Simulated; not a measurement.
# Ge₂H (quartet): PBE, BLYP, r2SCAN, B97M-V, PBE0, B3LYP, wB97M-V, B2PLYP over vertical spin and charge gaps, def2-QZVPP, part 2 of 3

Gaussian basis; def2-QZVPP, all electrons in the functionals, frozen cores in the correlation of double hybrids and RPA. The steps go on from the part before.

## Step 14: B97M-V, charge 0, quartet

in.yaml

```yaml
crystal:
  periodic: [false, false, false]
  atoms:
    - {symbol: Ge, position_ang: [0.000000, -0.042268, 1.219169]}
    - {symbol: Ge, position_ang: [0.000000, 0.021899, -1.243104]}
    - {symbol: H, position_ang: [0.000000, 1.467966, 1.724950]}
basis:
  gaussian: {orbitals: "def2-QZVPP.json"}
magnetization: {spin_polarized: true, initial_magnetization: 3}
hamiltonian: {xc: {name: B97M-V}}
```

Run with:

```sh
$ dft run in.yaml --threads 1 --pin off --events-out ev --progress --plain --max-ram 2393MiB
```

Output, cut to the lines that bear on the results:

```text
Functional definition: B97M-V
  name "B97M-V"
  cite "Mardirossian & Head-Gordon, J. Chem. Phys. 142, 074111 (2015) doi:10.1063/1.4907719"
  cite "Becke, J. Chem. Phys. 107, 8554 (1997) doi:10.1063/1.475007"
  cite "Vydrov & Van Voorhis, J. Chem. Phys. 133, 244103 (2010) doi:10.1063/1.3521275"
  # Of w^i u^j: cxij and so on, Table III.
[...]
  gx(w, u) = cx00 + cx01*u + cx02*u^2 + (cx10 + cx11*u)*w
[...]
      + integral(e_c_pw_mod_opposite_spin*gos(b97_w_opposite, b97_u_opposite)) + vv10(b, c)
1068 factors; their error is unknown
[...]
mean field -113031.12908805 eV, -4153.8173787348 hartree, gradient 4.8e-5 eV, S^2 3.755469; 3 other end points of the search recorded, 0 dependent functions left out
reference -113031.12914130 eV, -4153.8173806916 hartree; 34, 31 occupied and 174, 177 virtual orbitals, 1068 factors
Total energy: -113031.12914130 eV, -4153.8173806916 hartree
```

Wall time 23 s (1 thread of Intel Xeon 6975P-C, shared host); peak memory 0.58 GiB.

From the report: ⟨S²⟩ of the determinant 3.755 (pure quartet: 3.75).

## Step 15: B97M-V, charge 0, sextet

Changes to in.yaml since step 14:

```diff
@@ -8,3 +8,3 @@
   gaussian: {orbitals: "def2-QZVPP.json"}
-magnetization: {spin_polarized: true, initial_magnetization: 3}
+magnetization: {spin_polarized: true, initial_magnetization: 5}
 hamiltonian: {xc: {name: B97M-V}}
```

Same command.

Output, cut to the lines that bear on the results:

```text
Functional definition: B97M-V
  name "B97M-V"
  cite "Mardirossian & Head-Gordon, J. Chem. Phys. 142, 074111 (2015) doi:10.1063/1.4907719"
  cite "Becke, J. Chem. Phys. 107, 8554 (1997) doi:10.1063/1.475007"
  cite "Vydrov & Van Voorhis, J. Chem. Phys. 133, 244103 (2010) doi:10.1063/1.3521275"
  # Of w^i u^j: cxij and so on, Table III.
[...]
  gx(w, u) = cx00 + cx01*u + cx02*u^2 + (cx10 + cx11*u)*w
[...]
      + integral(e_c_pw_mod_opposite_spin*gos(b97_w_opposite, b97_u_opposite)) + vv10(b, c)
1068 factors; their error is unknown
[...]
mean field -113027.80516375 eV, -4153.6952267697 hartree, gradient 8.3e-5 eV, S^2 8.754420; 0 other end points of the search recorded, 0 dependent functions left out
reference -113027.80521932 eV, -4153.6952288119 hartree; 35, 30 occupied and 173, 178 virtual orbitals, 1068 factors
Total energy: -113027.80521932 eV, -4153.6952288119 hartree
```

It took 13 s on 1 thread of Intel Xeon 6975P-C, shared host; peak memory 0.39 GiB.

From the report: ⟨S²⟩ of the determinant 8.754 (pure sextet: 8.75).

From charge 0, quartet: +76.7 kcal/mol.

## Step 16: B97M-V, charge 1, triplet

Changes to in.yaml since step 15:

```diff
@@ -8,3 +8,4 @@
   gaussian: {orbitals: "def2-QZVPP.json"}
-magnetization: {spin_polarized: true, initial_magnetization: 5}
+total_charge: 1
+magnetization: {spin_polarized: true, initial_magnetization: 2}
 hamiltonian: {xc: {name: B97M-V}}
```

Launched as before.

Output, cut to the lines that bear on the results:

```text
Functional definition: B97M-V
  name "B97M-V"
  cite "Mardirossian & Head-Gordon, J. Chem. Phys. 142, 074111 (2015) doi:10.1063/1.4907719"
  cite "Becke, J. Chem. Phys. 107, 8554 (1997) doi:10.1063/1.475007"
  cite "Vydrov & Van Voorhis, J. Chem. Phys. 133, 244103 (2010) doi:10.1063/1.3521275"
  # Of w^i u^j: cxij and so on, Table III.
[...]
  gx(w, u) = cx00 + cx01*u + cx02*u^2 + (cx10 + cx11*u)*w
[...]
      + integral(e_c_pw_mod_opposite_spin*gos(b97_w_opposite, b97_u_opposite)) + vv10(b, c)
1068 factors; their error is unknown
[...]
mean field -113024.07259893 eV, -4153.5580575426 hartree, gradient 5.2e-5 eV, S^2 2.008320; 4 other end points of the search recorded, 0 dependent functions left out
reference -113024.07265892 eV, -4153.5580597474 hartree; 33, 31 occupied and 175, 177 virtual orbitals, 1068 factors
Total energy: -113024.07265892 eV, -4153.5580597474 hartree
```

It took 29 s on 1 thread of Intel Xeon 6975P-C, shared host; peak memory 0.59 GiB.

From the report: ⟨S²⟩ of the determinant 2.008 (pure triplet: 2.00).

From charge 0, quartet: +162.7 kcal/mol.

## Step 17: B97M-V, charge 1, quintet

Changes to in.yaml since step 16:

```diff
@@ -9,3 +9,3 @@
 total_charge: 1
-magnetization: {spin_polarized: true, initial_magnetization: 2}
+magnetization: {spin_polarized: true, initial_magnetization: 4}
 hamiltonian: {xc: {name: B97M-V}}
```

Same command.

Output, cut to the lines that bear on the results:

```text
Functional definition: B97M-V
  name "B97M-V"
  cite "Mardirossian & Head-Gordon, J. Chem. Phys. 142, 074111 (2015) doi:10.1063/1.4907719"
  cite "Becke, J. Chem. Phys. 107, 8554 (1997) doi:10.1063/1.475007"
  cite "Vydrov & Van Voorhis, J. Chem. Phys. 133, 244103 (2010) doi:10.1063/1.3521275"
  # Of w^i u^j: cxij and so on, Table III.
[...]
  gx(w, u) = cx00 + cx01*u + cx02*u^2 + (cx10 + cx11*u)*w
[...]
      + integral(e_c_pw_mod_opposite_spin*gos(b97_w_opposite, b97_u_opposite)) + vv10(b, c)
1068 factors; their error is unknown
[...]
mean field -113021.51125101 eV, -4153.4639297428 hartree, gradient 4.7e-5 eV, S^2 6.004320; 5 other end points of the search recorded, 0 dependent functions left out
reference -113021.51131402 eV, -4153.4639320584 hartree; 34, 30 occupied and 174, 178 virtual orbitals, 1068 factors
Total energy: -113021.51131402 eV, -4153.4639320584 hartree
```

Run time: 28 s. Hardware: 1 thread of Intel Xeon 6975P-C, shared host; peak memory 0.59 GiB.

From the report: ⟨S²⟩ of the determinant 6.004 (pure quintet: 6.00).

From charge 0, quartet: +221.8 kcal/mol.

## Step 18: PBE0, charge 0, quartet

Changes to in.yaml since step 17:

```diff
@@ -8,4 +8,4 @@
   gaussian: {orbitals: "def2-QZVPP.json"}
-total_charge: 1
-magnetization: {spin_polarized: true, initial_magnetization: 4}
-hamiltonian: {xc: {name: B97M-V}}
+magnetization: {spin_polarized: true, initial_magnetization: 3}
+hamiltonian: {xc: {name: PBE0}}
+output: {orbitals: {seedname: orbitals}}
```

Same command.

Output, cut to the lines that bear on the results:

```text
Functional definition: PBE0
  name "PBE0"
  cite "Adamo & Barone, J. Chem. Phys. 110, 6158 (1999) doi:10.1063/1.478522"
  cite "Perdew, Burke & Ernzerhof, Phys. Rev. Lett. 77, 3865 (1996) doi:10.1103/PhysRevLett.77.3865"
  parent pbe
[...]
1162 factors; their error is unknown
[...]
mean field -113038.36819079 eV, -4154.0834108535 hartree, gradient 3.7e-5 eV, S^2 3.756449; 1 other end points of the search recorded, 0 dependent functions left out
reference -113038.36821952 eV, -4154.0834119095 hartree; 34, 31 occupied and 174, 177 virtual orbitals, 1162 factors
Total energy: -113038.36821952 eV, -4154.0834119095 hartree
```

It took 9 s on 1 thread of Intel Xeon 6975P-C, shared host; peak memory 0.6 GiB.

From the report: ⟨S²⟩ of the determinant 3.756 (pure quartet: 3.75).

## Step 19: PBE0, charge 0, sextet

Changes to in.yaml since step 18:

```diff
@@ -8,3 +8,3 @@
   gaussian: {orbitals: "def2-QZVPP.json"}
-magnetization: {spin_polarized: true, initial_magnetization: 3}
+magnetization: {spin_polarized: true, initial_magnetization: 5}
 hamiltonian: {xc: {name: PBE0}}
```

Same command.

Output, cut to the lines that bear on the results:

```text
Functional definition: PBE0
  name "PBE0"
  cite "Adamo & Barone, J. Chem. Phys. 110, 6158 (1999) doi:10.1063/1.478522"
  cite "Perdew, Burke & Ernzerhof, Phys. Rev. Lett. 77, 3865 (1996) doi:10.1103/PhysRevLett.77.3865"
  parent pbe
[...]
1162 factors; their error is unknown
[...]
mean field -113035.34984995 eV, -4153.9724888737 hartree, gradient 6.0e-5 eV, S^2 8.755140; 0 other end points of the search recorded, 0 dependent functions left out
reference -113035.34987988 eV, -4153.9724899737 hartree; 35, 30 occupied and 173, 178 virtual orbitals, 1162 factors
Total energy: -113035.34987988 eV, -4153.9724899737 hartree
```

Run time: 7 s. Hardware: 1 thread of Intel Xeon 6975P-C, shared host; peak memory 0.62 GiB.

From the report: ⟨S²⟩ of the determinant 8.755 (pure sextet: 8.75).

From charge 0, quartet: +69.6 kcal/mol.

## Step 20: PBE0, charge 1, triplet

Changes to in.yaml since step 19:

```diff
@@ -8,3 +8,4 @@
   gaussian: {orbitals: "def2-QZVPP.json"}
-magnetization: {spin_polarized: true, initial_magnetization: 5}
+total_charge: 1
+magnetization: {spin_polarized: true, initial_magnetization: 2}
 hamiltonian: {xc: {name: PBE0}}
```

Same command.

Output, cut to the lines that bear on the results:

```text
Functional definition: PBE0
  name "PBE0"
  cite "Adamo & Barone, J. Chem. Phys. 110, 6158 (1999) doi:10.1063/1.478522"
  cite "Perdew, Burke & Ernzerhof, Phys. Rev. Lett. 77, 3865 (1996) doi:10.1103/PhysRevLett.77.3865"
  parent pbe
[...]
1162 factors; their error is unknown
[...]
mean field -113031.20592693 eV, -4153.8202025114 hartree, gradient 1.0e-5 eV, S^2 2.014718; 1 other end points of the search recorded, 0 dependent functions left out
reference -113031.20595839 eV, -4153.8202036678 hartree; 33, 31 occupied and 175, 177 virtual orbitals, 1162 factors
Total energy: -113031.20595839 eV, -4153.8202036678 hartree
```

It took 9 s on 1 thread of Intel Xeon 6975P-C, shared host; peak memory 0.6 GiB.

From the report: ⟨S²⟩ of the determinant 2.015 (pure triplet: 2.00).

From charge 0, quartet: +165.2 kcal/mol.

## Step 21: PBE0, charge 1, quintet

Changes to in.yaml since step 20:

```diff
@@ -9,3 +9,3 @@
 total_charge: 1
-magnetization: {spin_polarized: true, initial_magnetization: 2}
+magnetization: {spin_polarized: true, initial_magnetization: 4}
 hamiltonian: {xc: {name: PBE0}}
```

Launched as before.

Output, cut to the lines that bear on the results:

```text
Functional definition: PBE0
  name "PBE0"
  cite "Adamo & Barone, J. Chem. Phys. 110, 6158 (1999) doi:10.1063/1.478522"
  cite "Perdew, Burke & Ernzerhof, Phys. Rev. Lett. 77, 3865 (1996) doi:10.1103/PhysRevLett.77.3865"
  parent pbe
[...]
1162 factors; their error is unknown
[...]
mean field -113028.88398426 eV, -4153.7348726923 hartree, gradient 5.1e-5 eV, S^2 6.007072; 1 other end points of the search recorded, 0 dependent functions left out
reference -113028.88401818 eV, -4153.7348739388 hartree; 34, 30 occupied and 174, 178 virtual orbitals, 1162 factors
Total energy: -113028.88401818 eV, -4153.7348739388 hartree
```

Run time: 9 s. Hardware: 1 thread of Intel Xeon 6975P-C, shared host; peak memory 0.6 GiB.

From the report: ⟨S²⟩ of the determinant 6.007 (pure quintet: 6.00).

From charge 0, quartet: +218.7 kcal/mol.

## Step 22: B3LYP, charge 0, quartet

Changes to in.yaml since step 21:

```diff
@@ -8,5 +8,3 @@
   gaussian: {orbitals: "def2-QZVPP.json"}
-total_charge: 1
-magnetization: {spin_polarized: true, initial_magnetization: 4}
-hamiltonian: {xc: {name: PBE0}}
-output: {orbitals: {seedname: orbitals}}
+magnetization: {spin_polarized: true, initial_magnetization: 3}
+hamiltonian: {xc: {name: B3LYP}}
```

The command is unchanged.

Output, cut to the lines that bear on the results:

```text
Functional definition: B3LYP
  name "B3LYP"
  cite "Stephens, Devlin, Chabalowski & Frisch, J. Phys. Chem. 98, 11623 (1994) doi:10.1021/j100096a001"
  cite "Becke, Phys. Rev. A 38, 3098 (1988) doi:10.1103/PhysRevA.38.3098"
  cite "Lee, Yang & Parr, Phys. Rev. B 37, 785 (1988) doi:10.1103/PhysRevB.37.785"
  cite "Vosko, Wilk & Nusair, Can. J. Phys. 58, 1200 (1980) doi:10.1139/p80-159"
[...]
1162 factors; their error is unknown
[...]
mean field -113055.29592607 eV, -4154.7054936510 hartree, gradient 2.2e-5 eV, S^2 3.754045; 1 other end points of the search recorded, 0 dependent functions left out
reference -113055.29612884 eV, -4154.7055011027 hartree; 34, 31 occupied and 174, 177 virtual orbitals, 1162 factors
Total energy: -113055.29612884 eV, -4154.7055011027 hartree
```

Run time: 8 s. Hardware: 1 thread of Intel Xeon 6975P-C, shared host; peak memory 0.6 GiB.

From the report: ⟨S²⟩ of the determinant 3.754 (pure quartet: 3.75).

## Step 23: B3LYP, charge 0, sextet

Changes to in.yaml since step 22:

```diff
@@ -8,3 +8,3 @@
   gaussian: {orbitals: "def2-QZVPP.json"}
-magnetization: {spin_polarized: true, initial_magnetization: 3}
+magnetization: {spin_polarized: true, initial_magnetization: 5}
 hamiltonian: {xc: {name: B3LYP}}
```

Launched as before.

Output, cut to the lines that bear on the results:

```text
Functional definition: B3LYP
  name "B3LYP"
  cite "Stephens, Devlin, Chabalowski & Frisch, J. Phys. Chem. 98, 11623 (1994) doi:10.1021/j100096a001"
  cite "Becke, Phys. Rev. A 38, 3098 (1988) doi:10.1103/PhysRevA.38.3098"
  cite "Lee, Yang & Parr, Phys. Rev. B 37, 785 (1988) doi:10.1103/PhysRevB.37.785"
  cite "Vosko, Wilk & Nusair, Can. J. Phys. 58, 1200 (1980) doi:10.1139/p80-159"
[...]
1162 factors; their error is unknown
[...]
mean field -113051.92385903 eV, -4154.5815724732 hartree, gradient 8.7e-6 eV, S^2 8.754190; 0 other end points of the search recorded, 0 dependent functions left out
reference -113051.92406440 eV, -4154.5815800202 hartree; 35, 30 occupied and 173, 178 virtual orbitals, 1162 factors
Total energy: -113051.92406440 eV, -4154.5815800202 hartree
```

Wall time 7.5 s (1 thread of Intel Xeon 6975P-C, shared host); peak memory 0.62 GiB.

From the report: ⟨S²⟩ of the determinant 8.754 (pure sextet: 8.75).

From charge 0, quartet: +77.8 kcal/mol.

## Step 24: B3LYP, charge 1, triplet

Changes to in.yaml since step 23:

```diff
@@ -8,3 +8,4 @@
   gaussian: {orbitals: "def2-QZVPP.json"}
-magnetization: {spin_polarized: true, initial_magnetization: 5}
+total_charge: 1
+magnetization: {spin_polarized: true, initial_magnetization: 2}
 hamiltonian: {xc: {name: B3LYP}}
```

Same command.

Output, cut to the lines that bear on the results:

```text
Functional definition: B3LYP
  name "B3LYP"
  cite "Stephens, Devlin, Chabalowski & Frisch, J. Phys. Chem. 98, 11623 (1994) doi:10.1021/j100096a001"
  cite "Becke, Phys. Rev. A 38, 3098 (1988) doi:10.1103/PhysRevA.38.3098"
  cite "Lee, Yang & Parr, Phys. Rev. B 37, 785 (1988) doi:10.1103/PhysRevB.37.785"
  cite "Vosko, Wilk & Nusair, Can. J. Phys. 58, 1200 (1980) doi:10.1139/p80-159"
[...]
1162 factors; their error is unknown
[...]
mean field -113048.20981502 eV, -4154.4450838733 hartree, gradient 5.8e-5 eV, S^2 2.008387; 2 other end points of the search recorded, 0 dependent functions left out
reference -113048.21002497 eV, -4154.4450915887 hartree; 33, 31 occupied and 175, 177 virtual orbitals, 1162 factors
Total energy: -113048.21002497 eV, -4154.4450915887 hartree
```

Run time: 12 s. Hardware: 1 thread of Intel Xeon 6975P-C, shared host; peak memory 0.59 GiB.

From the report: ⟨S²⟩ of the determinant 2.008 (pure triplet: 2.00).

From charge 0, quartet: +163.4 kcal/mol.

## Step 25: B3LYP, charge 1, quintet

Changes to in.yaml since step 24:

```diff
@@ -9,3 +9,3 @@
 total_charge: 1
-magnetization: {spin_polarized: true, initial_magnetization: 2}
+magnetization: {spin_polarized: true, initial_magnetization: 4}
 hamiltonian: {xc: {name: B3LYP}}
```

The command is unchanged.

Output, cut to the lines that bear on the results:

```text
Functional definition: B3LYP
  name "B3LYP"
  cite "Stephens, Devlin, Chabalowski & Frisch, J. Phys. Chem. 98, 11623 (1994) doi:10.1021/j100096a001"
  cite "Becke, Phys. Rev. A 38, 3098 (1988) doi:10.1103/PhysRevA.38.3098"
  cite "Lee, Yang & Parr, Phys. Rev. B 37, 785 (1988) doi:10.1103/PhysRevB.37.785"
  cite "Vosko, Wilk & Nusair, Can. J. Phys. 58, 1200 (1980) doi:10.1139/p80-159"
[...]
1162 factors; their error is unknown
[...]
mean field -113045.63174196 eV, -4154.3503414358 hartree, gradient 3.3e-5 eV, S^2 6.005586; 1 other end points of the search recorded, 0 dependent functions left out
reference -113045.63195208 eV, -4154.3503491574 hartree; 34, 30 occupied and 174, 178 virtual orbitals, 1162 factors
Total energy: -113045.63195208 eV, -4154.3503491574 hartree
```

Wall time 9 s (1 thread of Intel Xeon 6975P-C, shared host); peak memory 0.6 GiB.

From the report: ⟨S²⟩ of the determinant 6.006 (pure quintet: 6.00).

From charge 0, quartet: +222.9 kcal/mol.

[end of part 2 of 3]
